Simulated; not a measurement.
# Ga: response to strain

Ga is deformed so: equal xx and yy strain of +2 %. What stress and forces result, by LAPW, PAW and all-electron datasets made for the crystal?

Program: an electronic-structure code. Level of theory: DFT PBEsol, scalar-relativistic. These are calculated values, not measurements.

### 1 The system as given

It takes space group I4/mmm (No. 139, tetragonal). Conventional cell: a = 2.808 Å, b = 2.808 Å, c = 4.458 Å, α = 90.00°, β = 90.00°, γ = 90.00°. Ga (site symmetry 4/mmm) has 12 Ga at 2.81 to 2.99 Å as nearest neighbours.

Structure file:

```
Ga
1.0
    -1.40400    1.40400    2.22900
     1.40400   -1.40400    2.22900
     1.40400    1.40400   -2.22900
Ga
1
Direct
  0.00000 0.00000 0.00000
```

### 2 The deformed structure

Space group I4/mmm before, I4/mmm after.

### 3 LAPW, all electrons

input.yaml reads:

```yaml
crystal:
  lattice:
    - [-1.43208, 1.43208, 2.229]
    - [1.43208, -1.43208, 2.229]
    - [1.43208, 1.43208, -2.229]
  atoms:
    - { symbol: Ga, position: [0.0, 0.0, 0.0] }
kpoints:
  mp_grid: { grid: [16, 16, 16] }
  band_path:
    path:
      - [0.0, 0.0, 0.0]
      - [0.0, 0.0, 0.5]
      - [0.25, 0.25, 0.25]
      - [0.0, 0.5, 0.0]
      - [0.0, 0.0, 0.0]
      - [0.5, 0.5, -0.5]
      - [0.3531939962, 0.6468060038, -0.3531939962]
      - [-0.3531939962, 0.3531939962, 0.3531939962]
      - [0.0, 0.0, 0.0]
    npoints: 5
scf:
  occupations: { method: fermi_dirac, width: 0.03 }
hamiltonian:
  xc: pbesol
  pseudopotentials: { kind: all_electron, lapw: { basis_error: 0.001 } }
output:
  forces: true
  stress: true
  eigenvalues: true
```

The run is started by

```bash
$ dft run input.yaml --threads 1 --pin off --max-ram 3072MiB --backend cpu --events-out ev --progress --plain --runs-dir out
```

Output, cut to the lines that bear on the results:

```text
LAPW: plane waves up to 7.566 Å⁻¹, error target 1.0e-3 eV per atom; small_component_spin mean_spin; Ga in spheres of 1.432 Å, 21 of its electrons in bands, Dirac shells []
[...]
Pseudopotentials: kind: all_electron
Pseudopotential: Ga, LAPW, valence charge 21, Koelling and Harmon's equation, gaussian nucleus
Functional definition: PBEsol
[...]
Crystal: 1 atoms, lattice volume = 18.285 Å³
Basis set: ecut = 218.11954468186315 eV, 145 PW (Γ), exchange–correlation at level 2
Bands: 15, of which v1, the nominal top of the filled ones, is band 11 counted from 1 (10 counted from 0)
Symmetry: 16 space group operations
Space group: I4/mmm (ITA 139), of the structure as read, at distance tolerance 2.6e-5 Å
k-points: 349 of 4096
[...]
SCF iter   1: F=—  HF=-52860.068260 eV  |F-HF|=—  |Δ(HF+E_count)|=         —  Δρ=8.87e-3  dr2=8.37e-3  ethr=3.97e-5  ⟨swp⟩=3.2  Hψ=36598  notcnv=0
[...]
SCF iter   7: F=-52860.028728 eV  HF=-52860.028728 eV  |F-HF|=4.07e-10  |Δ(HF+E_count)|=   8.92e-8  Δρ=1.51e-6  dr2=2.82e-10  ethr=4.44e-10  ⟨swp⟩=2.0  Hψ=14837  notcnv=0
[...]
NSCF: frozen V_eff on 41 k-points
SCF converged after 7 iterations
Free energy (F): -52860.028728 eV
[...]
E sigma→0 (E₀):  -52860.028349 eV
Entropy (-TS):   -0.000758 eV (-0.758 meV/atom)
Fermi energy:    12.135356 eV
[...]
--- Forces (eV/Å), atoms counted from 1 ---
  atom   1  Ga     0.00000000     0.00000000     0.00000000
[...]
--- Stress (GPa, compression-positive) ---
       -2.185855       0.000000       0.000000
        0.000000      -2.185855       0.000000
        0.000000       0.000000      -1.079598
  P = ⅓ Tr σ = -1.8171 GPa (-18.171 kbar)
--- Band table (eV; the first three rows and the last of 349) ---
  k-point 0: bands = ["-131.2204", "-82.1289", "-82.1159", "-82.1159", "-2.8228", "-2.7238", "-2.7238", "-2.6824", "-2.5774", "0.8288", "24.6702", "24.6702", "24.7375", "28.0406", "28.2706"]
[...]
```

Run time: 22 s. Hardware: 1 thread of Arm Neoverse V1, shared host; peak memory 0.39 GiB.

In short: pressure -1.82 GPa; no gap.

### 4 PAW with frozen cores

input.yaml reads:

```yaml
crystal:
  lattice:
    - [-1.43208, 1.43208, 2.229]
    - [1.43208, -1.43208, 2.229]
    - [1.43208, 1.43208, -2.229]
  atoms:
    - { symbol: Ga, position: [0.0, 0.0, 0.0] }
kpoints:
  mp_grid: { grid: [16, 16, 16] }
scf:
  occupations: { method: fermi_dirac, width: 0.03 }
hamiltonian:
  xc: pbesol
  pseudopotentials: { kind: paw }
output:
  forces: true
  stress: true
  eigenvalues: true
  efg: { contact_densities: true }
```

The run is started by

```bash
$ dft run input.yaml --threads 1 --pin off --max-ram 3072MiB --backend cpu --events-out ev --progress --plain --runs-dir out
```

Output, cut to the lines that bear on the results:

```text
[...]
Pseudopotentials: kind: paw
Pseudopotential: Ga, paw, valence charge 13, recommended cutoff 420 eV (normal)
[... 1 set-up line as earlier in the session ...]
[...]
Crystal: 1 atoms, lattice volume = 18.285 Å³
Basis set: ecut = 420 eV, 355 PW (Γ), exchange–correlation on 48×48×48 points (8 copies of the dense FFT grid, shifted against one another)
Bands: 11, of which v1, the nominal top of the filled ones, is band 7 counted from 1 (6 counted from 0)
[... 2 set-up lines as earlier in the session ...]
k-points: 349 of 4096
[...]
SCF iter   1: F=—  HF=-3743.185263 eV  |F-HF|=—  |Δ(HF+E_count)|=         —  Δρ=1.54e-3  dr2=3.24e-4  ethr=1.77e-3  ⟨swp⟩=5.6  Hψ=22961  notcnv=0
[...]
SCF iter   6: F=-3743.184784 eV  HF=-3743.184784 eV  |F-HF|=3.64e-12  |Δ(HF+E_count)|=   1.30e-9  Δρ=2.12e-7  dr2=5.09e-12  ethr=1.17e-11  ⟨swp⟩=2.5  Hψ=13344  notcnv=0
[...]
SCF converged after 6 iterations
Free energy (F): -3743.184784 eV
[...]
E sigma→0 (E₀):  -3743.184405 eV
Entropy (-TS):   -0.000758 eV (-0.758 meV/atom)
Fermi energy:    10.010382 eV
[...]
--- Forces (eV/Å), atoms counted from 1 ---
  atom   1  Ga     0.00000000     0.00000000     0.00000000
[...]
--- Stress (GPa, compression-positive) ---
       -2.216265       0.000000      -0.000000
        0.000000      -2.216265      -0.000000
       -0.000000      -0.000000      -1.107512
  P = ⅓ Tr σ = -1.8467 GPa (-18.467 kbar)
--- PAW observables at the nuclei: V_zz in 10²¹ V/m², potentials from the cell's mean, atoms counted from 1 ---
  atom   1  Ga V_zz =    +1.537607   η = 0.0000   by run symmetry: allowed
            electrostatic potential = -4133.428964 V   contact ρ = 187074.669194 e/Å³
--- Band table (eV; the first three rows and the last of 349) ---
  k-point 0: bands = ["-4.9536", "-4.8550", "-4.8550", "-4.8136", "-4.7083", "-1.2951", "22.5343", "22.5343", "22.6013", "25.9205", "26.1348"]
[...]
```

It took 5.8 s on 1 thread of Arm Neoverse V1, shared host; peak memory 0.38 GiB.

Result: pressure -1.85 GPa; no gap; Vzz Ga 1.54 (η = 0.00) (10²¹ V/m²).

### 5 Datasets made for this crystal

Changes to input.yaml since step 4:

```diff
@@ -13,3 +13,3 @@
   xc: pbesol
-  pseudopotentials: { kind: paw }
+  pseudopotentials: { kind: all_electron, datasets: crystal }
 output:
```

The run is started by

```bash
$ dft run input.yaml --threads 1 --pin off --max-ram 3072MiB --backend cpu --events-out ev --progress --plain --runs-dir out
```

Output, cut to the lines that bear on the results:

```text
[...]
[... 1 set-up line as earlier in the session ...]
Pseudopotential: Ga, paw, valence charge 13, recommended cutoff 240 eV (normal), Koelling and Harmon's equation, gaussian nucleus
[... 1 set-up line as earlier in the session ...]
[...]
Crystal: 1 atoms, lattice volume = 18.285 Å³
Basis set: ecut = 240 eV, 153 PW (Γ), exchange–correlation on 32×32×32 points (8 copies of the dense FFT grid, shifted against one another)
Bands: 11, of which v1, the nominal top of the filled ones, is band 7 counted from 1 (6 counted from 0)
[... 2 set-up lines as earlier in the session ...]
k-points: 349 of 4096
[...]
SCF iter   1: F=—  HF=-52860.026112 eV  |F-HF|=—  |Δ(HF+E_count)|=         —  Δρ=1.75e-2  dr2=6.33e-2  ethr=4.78e-4  ⟨swp⟩=3.4  Hψ=21727  notcnv=0
[...]
In the spheres:  the bands' charges fall short by 7.3e-6 e at most (sound up to 1e-3)
Fermi energy:    12.135334 eV
[...]
  The terms above E_closure are by the made datasets' own strengths, without shells solved beside the bands.
--- Forces (eV/Å), atoms counted from 1 ---
  atom   1  Ga     0.00000000     0.00000000     0.00000000
[...]
--- Stress (GPa, compression-positive) ---
       -2.186603      -0.000000       0.000000
       -0.000000      -2.186603       0.000000
       -0.000000      -0.000000      -1.080837
  P = ⅓ Tr σ = -1.8180 GPa (-18.180 kbar)
--- PAW observables at the nuclei: V_zz in 10²¹ V/m², potentials from the cell's mean, atoms counted from 1 ---
  atom   1  Ga V_zz =    +1.549093   η = 0.0000   by run symmetry: allowed
            electrostatic potential = -4131.792918 V   contact ρ = 187142.690440 e/Å³
--- Band table (eV; the first three rows and the last of 349) ---
  k-point 0: bands = ["-2.8232", "-2.7237", "-2.7237", "-2.6820", "-2.5779", "0.8288", "24.6701", "24.6701", "24.7376"]
[...]
```

It took 20 s on 1 thread of Arm Neoverse V1, shared host; peak memory 0.41 GiB.

In short: pressure -1.82 GPa; no gap; Vzz Ga 1.55 (η = 0.00) (10²¹ V/m²).

### 6 Side by side

Stress (GPa, compression positive):

| method | xx | yy | zz | yz | xz | xy |
| --- | --- | --- | --- | --- | --- | --- |
| LAPW | -2.19 | -2.19 | -1.08 | 0.00 | 0.00 | 0.00 |
| PAW | -2.22 | -2.22 | -1.11 | 0.00 | 0.00 | 0.00 |
| crystal datasets | -2.19 | -2.19 | -1.08 | 0.00 | 0.00 | 0.00 |

```
          method  pressure (GPa)  Vzz Ga (10²¹ V/m²)  SCF cycles, all passes
            LAPW           -1.82                   –                       7
             PAW           -1.85                1.54                       6
crystal datasets           -1.82                1.55                       9
```

### 7 Summary of results

| quantity | value |
| --- | --- |
| pressure | LAPW -1.82, PAW -1.85, crystal datasets -1.82 GPa |
| largest shear or deviatoric stress (LAPW) | 0.74 GPa |

What this shows: The largest part of the stress beyond the pressure is 0.74 GPa in size, in the zz component. No run of the undeformed cell stands beside it, so the pressure holds what the given cell had before the change. PAW: stress within 0.03 GPa of LAPW. Crystal datasets: stress within 0.01 GPa of LAPW.
